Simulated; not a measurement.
# MnZn (Pm-3m): which electronic and magnetic state is lowest, part 2 of 2

Aim: start MnZn (Pm-3m) from several magnetic orders or shell fillings at one geometry and see which ends lowest.

DFT PBEsol, scalar-relativistic, plane waves, PAW. The steps go on from the part before.

## 5. Antiferromagnetic, doubled cell, propagation vector (1/2, 1/2, 1/2)

input.yaml

```yaml
crystal:
  lattice:
    - [3.0699984792, 0.0, 3.0699984792]
    - [0.0, 3.0699984792, 3.0699984792]
    - [0.0, 0.0, 6.1399969584]
  atoms:
    - { symbol: Mn, position: [0.0, 0.0, 0.0], spin: 3.5 }
    - { symbol: Zn, position: [0.5, 0.5, 0.75] }
    - { symbol: Mn, position: [0.0, 0.0, 0.5], spin: -3.5 }
    - { symbol: Zn, position: [0.5, 0.5, 0.25] }
basis:
  ecutwfc: 420
  ecutrho_ratio: 4
kpoints:
  mp_grid: { grid: [12, 12, 6] }
hamiltonian:
  xc: pbesol
scf:
  occupations: { method: gaussian, width: 0.05 }
output:
  forces: true
  stress: true
  eigenvalues: true
  populations: true
magnetization:
  spin_polarized: true
```

Started as:

```sh
> dft run input.yaml --threads 4 --pin off --max-ram 9216MiB --backend cpu --events-out ev --progress --plain --runs-dir out
```

Standard output (excerpt; [...] marks lines left out):

```text
Warning: RAYON_NUM_THREADS=4 ignored (pool sized by the plan → 4); use --threads N
[...]
Pseudopotentials: kind: paw
Pseudopotential: Mn, paw, valence charge 15, recommended cutoff 420 eV (normal), Mn.paw
Pseudopotential: Zn, paw, valence charge 12, recommended cutoff 420 eV (normal), Zn.paw
Functional definition: PBEsol
[...]
Crystal: 4 atoms, lattice volume = 57.869 Å³
Basis set: ecut = 420 eV, 1139 PW (Γ), exchange–correlation on 60×60×90 points (8 copies of the dense FFT grid, shifted against one another)
Bands: 37, of which v1, the nominal top of the filled ones, is band 27 counted from 1 (26 counted from 0)
Symmetry: 48 space group operations
Space group: Fm-3m (ITA 225), of the structure as read, at distance tolerance 3.9e-5 Å
Magnetic group: BNS 225.121 (UNI 1623), of the structure as read, at distance tolerance 3.9e-5 Å
k-points: 44 of 864
[...]
Starting moments: Σ|m| = 7 μB on 2 of 4 sites
Starting magnetic order: antiferromagnet; a translation exchanges its spin sublattices: spin-degenerate at every k-point
[...]
WARN: an SCF from ferromagnetic starting moments (-3.50, 0.00, -3.50, 0.00 Bohr magnetons, atom by atom) was not made, by what the run has read of turns of its moments that order reads lower: the deck asks for what bars it, or types moments that do (magnetization.spin_polarized, in the [...]
Per-site moments (μB) at R_I (Å): [(3.4255194210183393, 1.096712377433802), (-2.359364243145995e-8, 1.096712377433802), (-3.4255193132095343, 1.096712377433802), (-2.359364240921284e-8, 1.096712377433802)]
Free energy (F): -14298.677857 eV
[...]
E sigma→0 (E₀):  -14298.676308 eV
Entropy (-TS):   -0.003099 eV (-0.775 meV/atom)
Fermi energy:    13.117359 eV
[...]
--- Forces (eV/Å), atoms counted from 1 ---
  atom   1  Mn     0.00000000     0.00000000     0.00000000
  atom   2  Zn     0.00000000     0.00000000    -0.00000000
  atom   3  Mn     0.00000000     0.00000000    -0.00000000
  atom   4  Zn    -0.00000000     0.00000000     0.00000000
[...]
--- Stress (GPa, compression-positive) ---
       -9.829217      -0.000000      -0.000000
       -0.000000      -9.829217       0.000000
        0.000000       0.000000      -9.829217
  P = ⅓ Tr σ = -9.8292 GPa (-98.292 kbar)
--- Band table (eV; the first three rows and the last of 88) ---
[...]
--- Löwdin populations: 4 sites ---
  site symbol       q [e]    m [muB]
     0     Mn     14.9529     3.6566
     1     Zn     11.2445    -0.0000
     2     Mn     14.9529    -3.6566
     3     Zn     11.2445    -0.0000
  spilling = 0.029726 (of n_electrons = 54.000000)
```

Caution: the run may have ended on a state that is not the lowest.

Run time: 2.6 s. Hardware: 4 threads of Intel Xeon 6975P-C (Granite Rapids), shared host; peak memory 0.58 GiB.

Result: volume 14.467 Å³/atom, pressure -9.83 GPa, metallic, moments in the atoms' spheres Mn 3.43, -3.43 μB.

Spin moments on the atoms, as numbers (put along z; the direction is arbitrary without spin–orbit coupling):

| atom | x (μB) | y (μB) | z (μB) |
| --- | --- | --- | --- |
| Mn1 | 0.00 | 0.00 | 3.43 |
| Mn3 | 0.00 | 0.00 | -3.43 |

## 6. Small parallel starting moments

input.yaml

```yaml
crystal:
  lattice:
    - [3.0699984792, 0.0, 0.0]
    - [0.0, 3.0699984792, 0.0]
    - [0.0, 0.0, 3.0699984792]
  atoms:
    - { symbol: Mn, position: [0.0, 0.0, 0.0], spin: 0.5 }
    - { symbol: Zn, position: [0.5, 0.5, 0.5] }
basis:
  ecutwfc: 420
  ecutrho_ratio: 4
kpoints:
  mp_grid: { grid: [12, 12, 12] }
hamiltonian:
  xc: pbesol
scf:
  occupations: { method: gaussian, width: 0.05 }
output:
  forces: true
  stress: true
  eigenvalues: true
  populations: true
magnetization:
  spin_polarized: true
```

Started as:

```sh
> dft run input.yaml --threads 4 --pin off --max-ram 9216MiB --backend cpu --events-out ev --progress --plain --runs-dir out
```

Standard output:

```text
Warning: RAYON_NUM_THREADS=4 ignored (pool sized by the plan → 4); use --threads N
[... 7 set-up lines as earlier in the session ...]
Crystal: 2 atoms, lattice volume = 28.934 Å³
Basis set: ecut = 420 eV, 587 PW (Γ), exchange–correlation on 48×48×48 points (8 copies of the dense FFT grid, shifted against one another)
Bands: 18, of which v1, the nominal top of the filled ones, is band 14 counted from 1 (13 counted from 0)
[... 2 set-up lines as earlier in the session ...]
Magnetic group: BNS 221.92 (UNI 1594), of the structure as read, at distance tolerance 3.1e-5 Å
k-points: 84 of 1728
[... 8 set-up lines as earlier in the session ...]
Starting moments: Σ|m| = 0.5 μB on 1 of 2 sites
[... 2 set-up lines as earlier in the session ...]
SCF iter   1: F=—  HF=-7149.949645 eV  |F-HF|=—  |Δ(HF+E_count)|=         —  Δρ=1.76e-1 (↑1.55e-1 ↓1.76e-1)  dr2=1.34e0  dr2_m=6.93e0  M=2.804 μB ∫|m|=2.929 μB  β_m=0.30  ethr=3.10e-3  ⟨swp⟩=5.2  Hψ=12946  notcnv=0
Mixer restart at iter 1: flushing history
preconditioner: auto → none  [metal: Δε(μ)=0.022 eV  Ē_g=7.615 eV  σ=0.050 eV  W_gap=0.24  n_scr=6 (ndim 8)  ℏωp=30.1 eV  f_vac=0.000  D(μ)=0.86/eV (n_scr^D=6)  sad-step TF]
SCF iter   2: F=—  HF=-7149.451570 eV  |F-HF|=—  |Δ(HF+E_count)|=   4.98e-1  Δρ=1.32e-1 (↑1.32e-1 ↓1.26e-1)  dr2=3.68e-1  dr2_m=4.36e0  M=2.950 μB ∫|m|=3.128 μB  β_m=0.65  ethr=3.10e-3  ⟨swp⟩=2.0  Hψ=6513  notcnv=0  defer=117
SCF iter   3: F=—  HF=-7150.850428 eV  |F-HF|=—  |Δ(HF+E_count)|=    1.40e0  Δρ=9.40e-2 (↑9.40e-2 ↓6.74e-2)  dr2=4.22e0  dr2_m=2.23e-1  M=2.865 μB ∫|m|=3.116 μB  β_m=0.48  ethr=1.36e-3  ⟨swp⟩=3.6  Hψ=8436  notcnv=0  defer=122
SCF iter   4: F=—  HF=-7149.274890 eV  |F-HF|=—  |Δ(HF+E_count)|=    1.58e0  Δρ=4.97e-3 (↑4.97e-3 ↓3.54e-3)  dr2=1.17e-2  dr2_m=9.01e-4  M=3.111 μB ∫|m|=3.420 μB  β_m=0.56  ethr=1.36e-3  ⟨swp⟩=3.2  Hψ=8138  notcnv=0  defer=118
SCF iter   5: F=—  HF=-7149.277631 eV  |F-HF|=—  |Δ(HF+E_count)|=   2.74e-3  Δρ=4.78e-3 (↑4.78e-3 ↓4.52e-3)  dr2=1.43e-2  dr2_m=3.11e-4  M=3.096 μB ∫|m|=3.409 μB  β_m=0.51  ethr=4.33e-5  ⟨swp⟩=2.1  Hψ=6585  notcnv=0  defer=133
SCF iter   6: F=—  HF=-7149.278155 eV  |F-HF|=—  |Δ(HF+E_count)|=   5.24e-4  Δρ=4.12e-3 (↑4.12e-3 ↓1.76e-3)  dr2=2.11e-3  dr2_m=1.75e-3  M=3.117 μB ∫|m|=3.433 μB  β_m=0.70  ethr=4.33e-5  ⟨swp⟩=2.0  Hψ=5256  notcnv=0  defer=133
SCF iter   7: F=—  HF=-7149.279207 eV  |F-HF|=—  |Δ(HF+E_count)|=   1.05e-3  Δρ=8.77e-4 (↑8.12e-4 ↓8.77e-4)  dr2=3.75e-4  dr2_m=4.43e-6  M=3.117 μB ∫|m|=3.437 μB  β_m=0.73  ethr=7.82e-6  ⟨swp⟩=2.6  Hψ=6246  notcnv=0  defer=133
SCF iter   8: F=—  HF=-7149.279159 eV  |F-HF|=—  |Δ(HF+E_count)|=   4.86e-5  Δρ=1.25e-4 (↑1.15e-4 ↓1.25e-4)  dr2=9.37e-6  dr2_m=2.24e-7  M=3.118 μB ∫|m|=3.440 μB  β_m=0.77  ethr=1.39e-6  ⟨swp⟩=2.0  Hψ=4277  notcnv=0  defer=133
SCF iter   9: F=—  HF=-7149.279158 eV  |F-HF|=—  |Δ(HF+E_count)|=   5.51e-7  Δρ=4.18e-5 (↑1.30e-5 ↓4.18e-5)  dr2=5.21e-7  dr2_m=1.22e-7  M=3.119 μB ∫|m|=3.441 μB  β_m=0.88  ethr=3.47e-8  ⟨swp⟩=2.1  Hψ=4299  notcnv=0  defer=133
SCF iter  10: F=—  HF=-7149.279159 eV  |F-HF|=—  |Δ(HF+E_count)|=   4.60e-7  Δρ=8.65e-6 (↑4.47e-6 ↓8.65e-6)  dr2=1.77e-8  dr2_m=6.97e-9  M=3.120 μB ∫|m|=3.441 μB  β_m=0.94  ethr=1.93e-9  ⟨swp⟩=2.2  Hψ=4609  notcnv=0  defer=133
SCF iter  11: F=-7149.279159 eV  HF=-7149.279159 eV  |F-HF|=5.37e-11  |Δ(HF+E_count)|=   8.82e-9  Δρ=1.40e-6 (↑6.92e-7 ↓1.40e-6)  dr2=2.33e-10  dr2_m=2.31e-10  M=3.120 μB ∫|m|=3.441 μB  ethr=6.56e-11  ⟨swp⟩=5.2  Hψ=12632  notcnv=0
SCF 1 converged in 11 iterations: F = -7149.279159 eV  dr2 = 2.33e-10
SCF converged after 11 iterations
Magnetization: 3.1198 μB (15.0599 up, 11.9401 down)
Absolute magnetization: 3.4418 μB (∫|ρ↑−ρ↓|, with the PAW one-centre terms)
Spin contamination: 0.1195 ħ² per cell (⟨S²⟩ above its minimum at these occupations)
Per-site moments (μB) at R_I (Å): [(3.1462054722468475, 1.096712377433802), (-0.06890732594468495, 1.096712377433802)]
Free energy (F): -7149.279159 eV
Harris-Foulkes:  -7149.279159 eV  (|F-HF|=5.37e-11)
Internal energy: -7149.277159 eV  (E = F + TS)
E sigma→0 (E₀):  -7149.278159 eV
Entropy (-TS):   -0.002000 eV (-1.000 meV/atom)
Fermi energy:    12.873145 eV
--- Per-component energies (eV) ---
  E_band       = -188.037493
  E_kinetic    = 434.017809
  E_local      = -3412.074382  (includes V_loc(G=0)·N_el)
  E_nonlocal   = 858.393213
  E_hartree    = 1410.154292
  E_xc         = -248.018444
  E_vxc        = -196.803149  (∫ρ·V_xc dr)
  E_paw        = -3060.300040  (= ΣΔE_a)
  E_vpaw       = -691.878872  (= ΣTr[D̂ρ^β])
  E_aug_tail   = -0.000333  (compensation charges beyond the density's cutoff)
  E_ewald      = -3132.416281
  E_core_change = 0.967005  (= ΣΔE_core)
  E_smearing   = -0.002000  (= −TS)
  E_closure    = 0.000000  (closes the sum)
  Σ components = -7149.279159   (vs F -7149.279159, Δ=0.00e0)
--- Forces (eV/Å), atoms counted from 1 ---
  atom   1  Mn    -0.00000000     0.00000000    -0.00000000
  atom   2  Zn     0.00000000    -0.00000000     0.00000000
  max |Σ_I F_I| component: 1.45e-29 eV/Å
--- Stress (GPa, compression-positive) ---
      -11.809725       0.000000      -0.000000
        0.000000     -11.809725       0.000000
        0.000000       0.000000     -11.809725
  P = ⅓ Tr σ = -11.8097 GPa (-118.097 kbar)
--- Band table (eV; the first three rows and the last of 168) ---
  k-point 0 ↑: bands = ["-67.4466", "-36.2995", "-36.2995", "-36.2995", "3.6834", "5.5439", "5.5439", "6.0622", "6.0622", "6.0622", "10.3222", "10.3222", "11.5734", "11.5734", "11.5734", "18.9748", "18.9748", "18.9748"]
  k-point 1 ↑: bands = ["-67.4464", "-36.3023", "-36.2992", "-36.2992", "3.8011", "5.5567", "5.5682", "6.0543", "6.0543", "6.0669", "10.3184", "10.3352", "11.5097", "11.5097", "11.5694", "18.0606", "19.1727", "19.1727"]
  k-point 2 ↑: bands = ["-67.4459", "-36.3102", "-36.2986", "-36.2986", "4.1471", "5.5920", "5.6399", "6.0326", "6.0326", "6.0796", "10.3078", "10.3489", "11.3450", "11.3450", "11.5583", "16.3338", "19.7394", "19.7394"]
  k-point 83 ↓: bands = ["-64.0455", "-33.0073", "-33.0073", "-33.0073", "5.6679", "5.6679", "5.6679", "6.3358", "6.3358", "11.0884", "11.0884", "11.0884", "15.0899", "15.0899", "15.5937", "18.0144", "18.0144", "18.0144"]
--- Löwdin populations: 2 sites ---
  site symbol       q [e]    m [muB]
     0     Mn     15.0593     3.3303
     1     Zn     11.2038    -0.0451
  spilling = 0.027293 (of n_electrons = 27.000000)
```

Run time: 1.6 s. Hardware: 4 threads of Intel Xeon 6975P-C (Granite Rapids), shared host; peak memory 0.46 GiB.

Result: volume 14.467 Å³/atom, pressure -11.81 GPa, no gap, moments in the atoms' spheres Mn 3.15; Zn -0.07 μB.


## 7. The magnetic starts side by side

Energies have the smearing extrapolated to zero.

| start | from the base state (meV/atom) | gap (eV) | pressure (GPa) | moments in spheres (μB) |
| --- | --- | --- | --- | --- |
| ferromagnetic | 0.0 | metal | -11.81 | Mn 3.15; Zn -0.07 |
| no spin polarisation | 476.1 | metal | -24.59 | none |
| antiferromagnetic, doubled cell, propagation vector (0, 0, 1/2) | 26.5 | metal | -8.93 | Mn 3.35, -3.35 |
| antiferromagnetic, doubled cell, propagation vector (0, 1/2, 1/2) | 82.7 | metal | -8.49 | Mn 3.33, -3.33 |
| antiferromagnetic, doubled cell, propagation vector (1/2, 1/2, 1/2) | -30.0 | metal | -9.83 | Mn 3.43, -3.43 |
| small parallel starting moments | 0.0 | metal | -11.81 | Mn 3.15; Zn -0.07 |

Propagation vectors are in units of the typed cell's reciprocal vectors.

## 8. What came out

The summary covers parts 1 to 2.

| quantity | value |
| --- | --- |
| lowest magnetic start | antiferromagnetic, doubled cell, propagation vector (1/2, 1/2, 1/2) |
| next in this table | 30.0 meV/atom higher |

**Reading.** The lowest state comes from the start «antiferromagnetic, doubled cell, propagation vector (1/2, 1/2, 1/2)»; the next lies 30.0 meV/atom higher. At this cell, forbidding spin polarisation costs 506 meV/atom. Only a few orders and starts were tried, so a lower state isn't excluded.
